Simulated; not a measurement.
**Sn2Pt: one candidate structure**

Aim: relax Sn2Pt from this start, structure reported for this formula (Fm-3m, No. 225), and see where it ends.

The COD entry's cell or inner coordinates are ideal or old and differ from later refinements, so a difference from it is no clean test against experiment.

Computed with an electronic-structure code (DFT PBE, scalar-relativistic, plane waves, PAW, unless a step's input says otherwise).

## 1. The system as given

Symmetry: Fm-3m, No. 225, cubic system. The conventional cell has a = 6.425 Å, b = 6.425 Å, c = 6.425 Å, α = 90.00°, β = 90.00°, γ = 90.00°. Sn (site symmetry -43m) is surrounded by 4 Pt at 2.78 Å. Pt (site symmetry m-3m) is surrounded by 8 Sn at 2.78 Å.

As a file:

```cif
data_structure
_symmetry_space_group_name_H-M 'Fm-3m'
_symmetry_Int_Tables_number 225
_cell_length_a 6.4250
_cell_length_b 6.4250
_cell_length_c 6.4250
_cell_angle_alpha 90.000
_cell_angle_beta 90.000
_cell_angle_gamma 90.000
_cell_volume 265.23
loop_
_atom_site_label
_atom_site_type_symbol
_atom_site_symmetry_multiplicity
_atom_site_Wyckoff_symbol
_atom_site_fract_x
_atom_site_fract_y
_atom_site_fract_z
_atom_site_occupancy
Sn1 Sn 8 c 0.25000 0.75000 0.75000 1
Pt1 Pt 4 a 0.00000 0.00000 0.00000 1
```

## 2. Quick check of gap, pressure and forces

The input, input.yaml:

```yaml
crystal:
  lattice:
    - [0.0, 3.2125, 3.2125]
    - [3.2125, 0.0, 3.2125]
    - [3.2125, 3.2125, 0.0]
  atoms:
    - { symbol: Sn, position: [0.25, 0.25, 0.25] }
    - { symbol: Sn, position: [0.75, 0.75, 0.75] }
    - { symbol: Pt, position: [0.0, 0.0, 0.0] }
basis:
  ecutwfc: 420
kpoints:
  mp_grid: { grid: [6, 6, 6] }
hamiltonian:
  xc: pbe
scf:
  occupations: { method: gaussian, width: 0.1 }
  lower_state_search: "off"
output:
  forces: true
  stress: true
  eigenvalues: true
```

On the command line:

```console
$ dft run input.yaml --threads 1 --pin off --max-ram 2560MiB --backend cpu --events-out ev --progress --plain --runs-dir out
```

The log of the run, cut to the lines that bear on the results:

```text
[...]
SCF converged after 6 iterations
Free energy (F): -24572.638901 eV
[...]
E sigma→0 (E₀):  -24572.628963 eV
Entropy (-TS):   -0.019876 eV (-6.625 meV/atom)
Fermi energy:    14.607221 eV
[...]
--- Forces (eV/Å), atoms counted from 1 ---
  atom   1  Sn    -0.00000000    -0.00000000    -0.00000000
  atom   2  Sn     0.00000000    -0.00000000    -0.00000000
  atom   3  Pt    -0.00000000     0.00000000     0.00000000
[...]
--- Stress (GPa, compression-positive) ---
        6.325379      -0.000000       0.000000
       -0.000000       6.325379       0.000000
       -0.000000       0.000000       6.325379
  P = ⅓ Tr σ = 6.3254 GPa (63.254 kbar)
--- Band table (eV; the first three rows and the last of 16) ---
  k-point 0: bands = ["-84.3621", "-38.6028", "-38.6028", "-38.6028", "-7.3109", "-7.3109", "-7.2082", "-7.2082", "-7.2082", "-7.0647", "-7.0647", "-7.0647", "-6.9475", "-6.9475", "2.8165", "9.3027", "9.3027", "9.3027", "10.9677", "10.9677", "11.7780", "17.0565", "17.0565", "17.0565", [...]
[...]
```

It took 1.9 s on 1 thread of Arm Neoverse V1, shared host; peak memory 0.33 GiB.

From the probe: pressure 6.3 GPa, largest force 0.00 eV/Å, gap on this mesh none (metal). With stress or forces this large, a rough relaxation on a coarse mesh goes ahead of the careful one.

## 3. A loose first relaxation

Changes to input.yaml since step 2:

```diff
@@ -22 +22,6 @@
   eigenvalues: true
+relax:
+  adjacent_minimum: "off"
+  f_tol: 0.04
+  max_steps: 70
+  cell: { stress_tol: 0.4 }
```

On the command line:

```console
$ dft run input.yaml --threads 1 --pin off --max-ram 2560MiB --backend cpu --events-out ev --progress --plain --runs-dir out
```

The log of the run:

```text
Warning: RAYON_NUM_THREADS=1 ignored (pool sized by the plan → 1); use --threads N
Engine: dft, aarch64-unknown-linux-gnu
Pseudopotentials: kind: paw
Pseudopotential: Sn, paw, valence charge 14, recommended cutoff 420 eV (normal), Sn.paw
Pseudopotential: Pt, paw, valence charge 18, recommended cutoff 420 eV (normal), Pt.paw
Functional definition: PBE
  parameter kappa = 0.804
  parameter beta = 0.06672455060314922
  exchange = pbe_x(kappa = kappa, mu = beta*pi^2/3)
  correlation = pbe_c(beta = beta)
Crystal: 3 atoms, lattice volume = 66.307 Å³
Basis set: ecut = 420 eV, 1291 PW (Γ), exchange–correlation on 64×64×64 points (8 copies of the dense FFT grid, shifted against one another)
Bands: 28, of which v1, the nominal top of the filled ones, is band 23 counted from 1 (22 counted from 0)
Symmetry: 48 space group operations
Space group: Fm-3m (ITA 225), of the structure as read, at distance tolerance 4.0e-5 Å
k-points: 16 of 216
Non-local potential: Sn, projectors of the file, l = 0: 2, l = 1: 2, l = 2: 2, l = 3: 2
Non-local potential: Pt, projectors of the file, l = 0: 3, l = 1: 2, l = 2: 2, l = 3: 1
PAW form: soft (Blöchl's): semilocal exchange-correlation on the pseudo side does not see the compensation charge
PAW one-centre angular grid: Sn, 590 points (default); XC on 64 Gauss nodes
PAW one-centre angular grid: Pt, 590 points (default); XC on 64 Gauss nodes
Initial density: superposition of atomic densities (neutral atoms: chi_scale 0, normalization atom), corrected by the library's trained network
Initial wavefunctions: pseudopotential atomic-orbital guess
Functional: x = pbe(κ = 0.804, μ = 0.2195149727645171), c = pbe(β = 0.06672455060314922)
SCF iter   1: F=—  HF=-24572.641167 eV  |F-HF|=—  |Δ(HF+E_count)|=         —  Δρ=3.17e-3  dr2=1.34e-2  ethr=1.77e-3  ⟨swp⟩=6.4  Hψ=1916  notcnv=0
preconditioner: auto → LDOS  [metal: Δε(μ)=0.065 eV  Ē_g=17.182 eV  σ=0.100 eV  W_gap=0.34  n_scr=14 (ndim 8)  ℏωp=28.1 eV  f_vac=0.043  D(μ)=3.95/eV (n_scr^D=50)  β→1.0]
SCF iter   2: F=—  HF=-24572.639490 eV  |F-HF|=—  |Δ(HF+E_count)|=   1.68e-3  Δρ=1.42e-3  dr2=2.87e-3  ethr=2.92e-5  ⟨swp⟩=1.9  Hψ=621  notcnv=0
SCF iter   3: F=—  HF=-24572.638923 eV  |F-HF|=—  |Δ(HF+E_count)|=   5.67e-4  Δρ=5.63e-4  dr2=2.63e-4  ethr=6.24e-6  ⟨swp⟩=2.2  Hψ=557  notcnv=0
SCF iter   4: F=—  HF=-24572.638896 eV  |F-HF|=—  |Δ(HF+E_count)|=   2.74e-5  Δρ=1.17e-4  dr2=8.31e-6  ethr=5.72e-7  ⟨swp⟩=2.1  Hψ=578  notcnv=0
SCF iter   5: F=—  HF=-24572.638901 eV  |F-HF|=—  |Δ(HF+E_count)|=   4.76e-6  Δρ=2.69e-5  dr2=3.00e-7  ethr=1.81e-8  ⟨swp⟩=2.0  Hψ=741  notcnv=0
SCF iter   6: F=-24572.638901 eV  HF=-24572.638901 eV  |F-HF|=3.67e-8  |Δ(HF+E_count)|=   1.64e-7  Δρ=8.15e-6  dr2=4.75e-8  ethr=2.17e-10  ⟨swp⟩=7.5  Hψ=2008  notcnv=0
SCF 1 converged in 6 iterations: F = -24572.638901 eV  dr2 = 4.75e-8
relax step   1: F+E_penalty+E_count = -24572.63890070 eV  Δ(F+E_penalty+E_count) = +0.000e0 eV  max|allowed force component| = 3.855e-17 eV/Å  Δτ_max = 0.0000 Å  P = +6.325 GPa  Ω = 66.307 Å³  (6 SCF iters, dr2 threshold 1.00e-7 eV, accepted)
Crystal: 3 atoms, lattice volume = 76.709 Å³
Basis set: ecut = 420 eV, 1459 PW (Γ), exchange–correlation on 64×64×64 points (8 copies of the dense FFT grid, shifted against one another)
Initial density: handed on by an earlier stage of this run
Initial wavefunctions: those handed on with the density
iter 1 solved again at ethr=6.49e-4 eV; its pass at ethr=3.10e-3 eV (dr2=2.99e-1 eV) is discarded
SCF iter   1: F=—  HF=-24572.642403 eV  |F-HF|=—  |Δ(HF+E_count)|=         —  Δρ=1.55e-2  dr2=3.00e-1  ethr=6.49e-4  ⟨swp⟩=1.0  Hψ=2728  notcnv=0
preconditioner: auto → LDOS  [insulator: Δε(μ)=0.102 eV  Ē_g=16.453 eV  σ=0.100 eV  W_gap=0.53  n_scr=14 (ndim 8)  ℏωp=26.1 eV  f_vac=0.066  D(μ)=1.46/eV (n_scr^D=8)  ε∞_Penn≈3.5  β→1.0]
SCF iter   2: F=—  HF=-24572.640101 eV  |F-HF|=—  |Δ(HF+E_count)|=   2.30e-3  Δρ=1.57e-2  dr2=2.57e-1  ethr=6.49e-4  ⟨swp⟩=2.0  Hψ=865  notcnv=0
SCF iter   3: F=—  HF=-24572.595940 eV  |F-HF|=—  |Δ(HF+E_count)|=   4.42e-2  Δρ=1.84e-3  dr2=3.94e-3  ethr=5.59e-4  ⟨swp⟩=2.0  Hψ=740  notcnv=0  defer=10
SCF iter   4: F=—  HF=-24572.596102 eV  |F-HF|=—  |Δ(HF+E_count)|=   1.61e-4  Δρ=2.95e-4  dr2=1.05e-4  ethr=8.56e-6  ⟨swp⟩=2.0  Hψ=546  notcnv=0  defer=10
SCF iter   5: F=—  HF=-24572.596184 eV  |F-HF|=—  |Δ(HF+E_count)|=   8.21e-5  Δρ=1.58e-4  dr2=1.87e-5  ethr=2.28e-7  ⟨swp⟩=2.0  Hψ=738  notcnv=0  defer=10
SCF iter   6: F=—  HF=-24572.596178 eV  |F-HF|=—  |Δ(HF+E_count)|=   6.14e-6  Δρ=2.44e-5  dr2=4.95e-7  ethr=4.06e-8  ⟨swp⟩=2.0  Hψ=739  notcnv=0  defer=10
SCF iter   7: F=-24572.596178 eV  HF=-24572.596178 eV  |F-HF|=2.83e-8  |Δ(HF+E_count)|=   1.77e-7  Δρ=5.60e-6  dr2=3.55e-8  ethr=6.52e-10  ⟨swp⟩=7.9  Hψ=2076  notcnv=0
SCF 2 converged in 7 iterations: F = -24572.596178 eV  dr2 = 3.55e-8
relax step   2: F+E_penalty+E_count = -24572.59617776 eV  Δ(F+E_penalty+E_count) = +4.272e-2 eV  max|allowed force component| = 3.547e-17 eV/Å  Δτ_max = 0.0000 Å  P = -6.068 GPa  Ω = 76.709 Å³  energy of the carried Pulay correction = -4.590e-3 eV  (7 SCF iters, dr2 threshold 3.00e-7 eV, rejected (line search))
Crystal: 3 atoms, lattice volume = 71.237 Å³
Basis set: ecut = 420 eV, 1411 PW (Γ), exchange–correlation on 64×64×64 points (8 copies of the dense FFT grid, shifted against one another)
iter 1 solved again at ethr=1.35e-4 eV; its pass at ethr=3.10e-3 eV (dr2=6.20e-2 eV) is discarded
SCF iter   1: F=—  HF=-24572.729156 eV  |F-HF|=—  |Δ(HF+E_count)|=         —  Δρ=7.45e-3  dr2=6.27e-2  ethr=1.35e-4  ⟨swp⟩=1.0  Hψ=2244  notcnv=0
preconditioner: auto → LDOS  [metal: Δε(μ)=0.086 eV  Ē_g=16.808 eV  σ=0.100 eV  W_gap=0.45  n_scr=14 (ndim 8)  ℏωp=27.1 eV  f_vac=0.043  D(μ)=2.85/eV (n_scr^D=14)  β→1.0]
SCF iter   2: F=—  HF=-24572.719440 eV  |F-HF|=—  |Δ(HF+E_count)|=   9.72e-3  Δρ=1.98e-3  dr2=2.36e-3  ethr=1.35e-4  ⟨swp⟩=2.0  Hψ=556  notcnv=0
SCF iter   3: F=—  HF=-24572.719525 eV  |F-HF|=—  |Δ(HF+E_count)|=   8.42e-5  Δρ=1.15e-3  dr2=1.15e-3  ethr=5.12e-6  ⟨swp⟩=2.0  Hψ=814  notcnv=0
SCF iter   4: F=—  HF=-24572.719323 eV  |F-HF|=—  |Δ(HF+E_count)|=   2.02e-4  Δρ=1.57e-4  dr2=2.52e-5  ethr=2.49e-6  ⟨swp⟩=2.3  Hψ=643  notcnv=0
SCF iter   5: F=—  HF=-24572.719305 eV  |F-HF|=—  |Δ(HF+E_count)|=   1.78e-5  Δρ=7.19e-5  dr2=2.11e-6  ethr=5.48e-8  ⟨swp⟩=2.1  Hψ=752  notcnv=0
SCF iter   6: F=—  HF=-24572.719303 eV  |F-HF|=—  |Δ(HF+E_count)|=   2.22e-6  Δρ=1.58e-5  dr2=1.36e-7  ethr=4.59e-9  ⟨swp⟩=2.0  Hψ=749  notcnv=0
SCF iter   7: F=—  HF=-24572.719303 eV  |F-HF|=—  |Δ(HF+E_count)|=   6.94e-8  Δρ=1.54e-6  dr2=2.54e-9  ethr=2.96e-10  ⟨swp⟩=2.1  Hψ=750  notcnv=0
SCF iter   8: F=-24572.719303 eV  HF=-24572.719303 eV  |F-HF|=7.28e-12  |Δ(HF+E_count)|=  6.51e-10  Δρ=2.84e-7  dr2=5.19e-11  ethr=4.17e-12  ⟨swp⟩=4.1  Hψ=1402  notcnv=0
SCF 3 converged in 8 iterations: F = -24572.719303 eV  dr2 = 5.19e-11
relax step   3: F+E_penalty+E_count = -24572.71930304 eV  Δ(F+E_penalty+E_count) = -8.040e-2 eV  max|allowed force component| = 5.243e-17 eV/Å  Δτ_max = 0.0000 Å  P = -0.618 GPa  Ω = 71.237 Å³  energy of the carried Pulay correction = -2.262e-3 eV  (8 SCF iters, accepted)
Crystal: 3 atoms, lattice volume = 70.769 Å³
iter 1 solved again at ethr=1.14e-6 eV; its pass at ethr=3.10e-3 eV (dr2=5.25e-4 eV) is discarded
SCF iter   1: F=—  HF=-24572.720568 eV  |F-HF|=—  |Δ(HF+E_count)|=         —  Δρ=7.30e-4  dr2=5.84e-4  ethr=1.14e-6  ⟨swp⟩=2.2  Hψ=2151  notcnv=0
preconditioner: auto → LDOS  [metal: Δε(μ)=0.089 eV  Ē_g=16.840 eV  σ=0.100 eV  W_gap=0.47  n_scr=14 (ndim 8)  ℏωp=27.2 eV  f_vac=0.047  D(μ)=2.49/eV (n_scr^D=14)  β→1.0]
SCF iter   2: F=—  HF=-24572.720486 eV  |F-HF|=—  |Δ(HF+E_count)|=   8.27e-5  Δρ=2.48e-4  dr2=2.91e-5  ethr=1.14e-6  ⟨swp⟩=2.0  Hψ=545  notcnv=0
SCF iter   3: F=—  HF=-24572.720481 eV  |F-HF|=—  |Δ(HF+E_count)|=   4.95e-6  Δρ=1.08e-4  dr2=1.07e-5  ethr=6.32e-8  ⟨swp⟩=2.0  Hψ=813  notcnv=0
SCF iter   4: F=—  HF=-24572.720479 eV  |F-HF|=—  |Δ(HF+E_count)|=   1.50e-6  Δρ=4.03e-5  dr2=1.84e-6  ethr=2.32e-8  ⟨swp⟩=2.0  Hψ=474  notcnv=0
SCF iter   5: F=-24572.720479 eV  HF=-24572.720479 eV  |F-HF|=3.98e-8  |Δ(HF+E_count)|=   2.56e-7  Δρ=9.00e-6  dr2=5.49e-8  ethr=6.52e-10  ⟨swp⟩=3.1  Hψ=1648  notcnv=0
SCF 4 converged in 5 iterations: F = -24572.720479 eV  dr2 = 5.49e-8
relax step   4: F+E_penalty+E_count = -24572.72047908 eV  Δ(F+E_penalty+E_count) = -1.176e-3 eV  max|allowed force component| = 6.014e-17 eV/Å  Δτ_max = 0.0000 Å  P = -0.041 GPa  Ω = 70.769 Å³  energy of the carried Pulay correction = -2.054e-3 eV  (5 SCF iters, dr2 threshold 3.00e-7 eV, accepted)
Initial wavefunctions: pseudopotential atomic-orbital guess (no wavefunctions were taken with the density)
iter 1 solved again at ethr=2.60e-8 eV; its pass at ethr=3.10e-3 eV (dr2=1.19e-5 eV) is discarded
SCF iter   1: F=—  HF=-24572.722376 eV  |F-HF|=—  |Δ(HF+E_count)|=         —  Δρ=1.09e-4  dr2=1.53e-6  ethr=2.60e-8  ⟨swp⟩=4.0  Hψ=3222  notcnv=0
preconditioner: auto → LDOS  [metal: Δε(μ)=0.089 eV  Ē_g=16.840 eV  σ=0.100 eV  W_gap=0.47  n_scr=14 (ndim 8)  ℏωp=27.2 eV  f_vac=0.047  D(μ)=2.43/eV (n_scr^D=14)  β→1.0]
SCF iter   2: F=—  HF=-24572.722384 eV  |F-HF|=—  |Δ(HF+E_count)|=   8.29e-6  Δρ=3.34e-5  dr2=5.34e-7  ethr=3.32e-9  ⟨swp⟩=2.0  Hψ=814  notcnv=0
SCF iter   3: F=—  HF=-24572.722384 eV  |F-HF|=—  |Δ(HF+E_count)|=   3.55e-7  Δρ=6.63e-6  dr2=1.76e-8  ethr=1.16e-9  ⟨swp⟩=2.0  Hψ=750  notcnv=0
SCF iter   4: F=-24572.722384 eV  HF=-24572.722384 eV  |F-HF|=1.31e-10  |Δ(HF+E_count)|=   2.02e-8  Δρ=1.05e-6  dr2=9.21e-10  ethr=4.17e-12  ⟨swp⟩=5.7  Hψ=1822  notcnv=0
SCF 5 converged in 4 iterations: F = -24572.722384 eV  dr2 = 9.21e-10
relax step   5: F+E_penalty+E_count = -24572.72238405 eV  Δ(F+E_penalty+E_count) = -1.905e-3 eV  max|allowed force component| = 6.168e-17 eV/Å  Δτ_max = 0.0000 Å  P = -0.053 GPa  Ω = 70.769 Å³  stress off target by 5.35e-2 GPa  SCF on the basis re-selected at this cell (its energy is not comparable with the rows above)  (4 SCF iters)
basis re-selected at this cell: Δ(F+E_penalty+E_count) = -1.905e-3 eV, ΔP = -0.012 GPa vs the last step (what re-selecting the basis moved, of the pressure what is left beyond the Pulay correction that the steps carried, after the strain that the cell walked since its last selection, with what the two solves' SCF thresholds leave and, on support functions, any second-order correction that the steps lacked; it is no measure of the basis error at this ecutwfc). This SCF's stress stands 5.35e-2 GPa from its target on what of the cell is left free (relax.cell.stress_tol is 4.00e-1 GPa) and its largest allowed force component is 6.17e-17 eV/Å (relax.f_tol is 4.00e-2 eV/Å): within both
SCF converged after 4 iterations
Free energy (F): -24572.722384 eV
Harris-Foulkes:  -24572.722384 eV  (|F-HF|=1.31e-10)
Internal energy: -24572.710234 eV  (E = F + TS)
E sigma→0 (E₀):  -24572.716309 eV
Entropy (-TS):   -0.012151 eV (-4.050 meV/atom)
Fermi energy:    13.322927 eV
--- Per-component energies (eV) ---
  E_band       = -411.633601
  E_kinetic    = 1012.292037
  E_local      = -3958.346256  (includes V_loc(G=0)·N_el)
  E_nonlocal   = 135.067539
  E_hartree    = 1949.152146
  E_xc         = -1027.113896
  E_vxc        = -495.419311  (∫ρ·V_xc dr)
  E_paw        = -17729.321293  (= ΣΔE_a)
  E_vpaw       = -1003.532717  (= ΣTr[D̂ρ^β])
  E_aug_tail   = 0.000179  (compensation charges beyond the density's cutoff)
  E_ewald      = -4954.440689
  E_smearing   = -0.012151  (= −TS)
  E_closure    = -0.000000  (closes the sum)
  Σ components = -24572.722384   (vs F -24572.722384, Δ=0.00e0)
--- Forces (eV/Å), atoms counted from 1 ---
  atom   1  Sn    -0.00000000    -0.00000000     0.00000000
  atom   2  Sn     0.00000000     0.00000000    -0.00000000
  atom   3  Pt    -0.00000000     0.00000000     0.00000000
  max |Σ_I F_I| component: 6.48e-17 eV/Å
--- Stress (GPa, compression-positive) ---
       -0.053469       0.000000       0.000000
        0.000000      -0.053469       0.000000
        0.000000      -0.000000      -0.053469
  P = ⅓ Tr σ = -0.0535 GPa (-0.535 kbar)
--- Band table (eV; the first three rows and the last of 16) ---
  k-point 0: bands = ["-85.3144", "-39.5472", "-39.5472", "-39.5472", "-8.4257", "-8.4257", "-8.3410", "-8.3410", "-8.3410", "-8.2254", "-8.2254", "-8.2254", "-8.1307", "-8.1307", "2.1420", "8.5008", "8.5008", "8.5008", "10.0538", "10.0538", "10.2723", "15.6821", "15.6821", "15.6821", "16.0623", "16.0623", "16.0623", "17.4412"]
  k-point 1: bands = ["-85.3144", "-39.5473", "-39.5472", "-39.5472", "-8.4062", "-8.4062", "-8.3371", "-8.3329", "-8.3329", "-8.2326", "-8.2326", "-8.2309", "-8.1510", "-8.1510", "2.4506", "7.5894", "8.6270", "8.6270", "9.9973", "9.9973", "11.1397", "13.1952", "14.5970", "14.5970", "15.9827", "16.3621", "16.3621", "17.4354"]
  k-point 2: bands = ["-85.3144", "-39.5475", "-39.5472", "-39.5472", "-8.3529", "-8.3529", "-8.3202", "-8.3109", "-8.3109", "-8.2527", "-8.2527", "-8.2513", "-8.2058", "-8.2058", "3.3261", "6.2688", "8.8621", "8.8621", "9.9916", "9.9916", "10.3517", "13.1599", "13.4108", "13.4108", "15.0098", "16.1569", "16.1569", "18.6525"]
  k-point 15: bands = ["-85.3144", "-39.5476", "-39.5474", "-39.5473", "-8.3820", "-8.3435", "-8.3406", "-8.2981", "-8.2795", "-8.2776", "-8.2653", "-8.2320", "-8.2260", "-8.1706", "5.2912", "5.8384", "7.3251", "8.7691", "9.7806", "9.8722", "10.1113", "10.1656", "11.2360", "14.0332", "16.6446", "17.0716", "19.6285", "19.7301"]
--- Relaxed structure (4 steps of the walk, 3 accepted, 1 SCFs on fresh bases) ---
  F+E_penalty+E_count = -24572.72238405 eV   max|allowed force component| = 6.168e-17 eV/Å   (the final SCF, on the basis selected at the relaxed cell)
  cell:  # Å, volume = 70.7690 Å³
    - [-2.9706417027721355e-34, 3.2830015213057675, 3.2830015213057675]
    - [3.2830015213057675, 2.642229052214412e-34, 3.2830015213057675]
    - [3.2830015213057675, 3.2830015213057675, -7.643058049343385e-35]
  atoms:
    - { symbol: Sn, position: [0.25, 0.25, 0.25] }
    - { symbol: Sn, position: [0.7499999999999999, 0.7499999999999999, 0.7499999999999999] }
    - { symbol: Pt, position: [-3.9290885970935005e-35, 1.2958186234122928e-35, 4.7409267707975885e-35] }
```

Wall time 11 s (1 thread of Arm Neoverse V1, shared host); peak memory 0.35 GiB.

The steps of the relaxation:

| step | energy from step 1 (eV/cell) | largest force component (eV/Å) | pressure (GPa) | volume (Å³) |
| --- | --- | --- | --- | --- |
| 1 | 0.0000 | 0.0000 | 6.33 | 66.31 |
| 2 | 0.0427 | 0.0000 | -6.07 | 76.71 |
| 3 | -0.0804 | 0.0000 | -0.62 | 71.24 |
| 4 | -0.0816 | 0.0000 | -0.04 | 70.77 |
| 5 | -0.0835 | 0.0000 | -0.05 | 70.77 |

Step 1 is the start. Step 5 repeats the geometry before it on a plane-wave basis chosen anew for that cell, so its energy need not be comparable with the rows above. Step 2 was tried and not accepted.

Lengths and angles in the start's conventional setting:

|  | before | after | change |
| --- | --- | --- | --- |
| a (Å) | 6.425 | 6.566 | +2.2 % |
| b (Å) | 6.425 | 6.566 | +2.2 % |
| c (Å) | 6.425 | 6.566 | +2.2 % |
| volume (Å³/atom) | 22.10 | 23.59 | +6.7 % |
| shortest distance (Å) | 2.782 | 2.843 | +2.2 % |
| space group (0.01 Å) | Fm-3m | Fm-3m | same |

Forces and stress were held to the start's 48 operations: a distortion of lower symmetry was not tested.

[end of part 1 of 2]
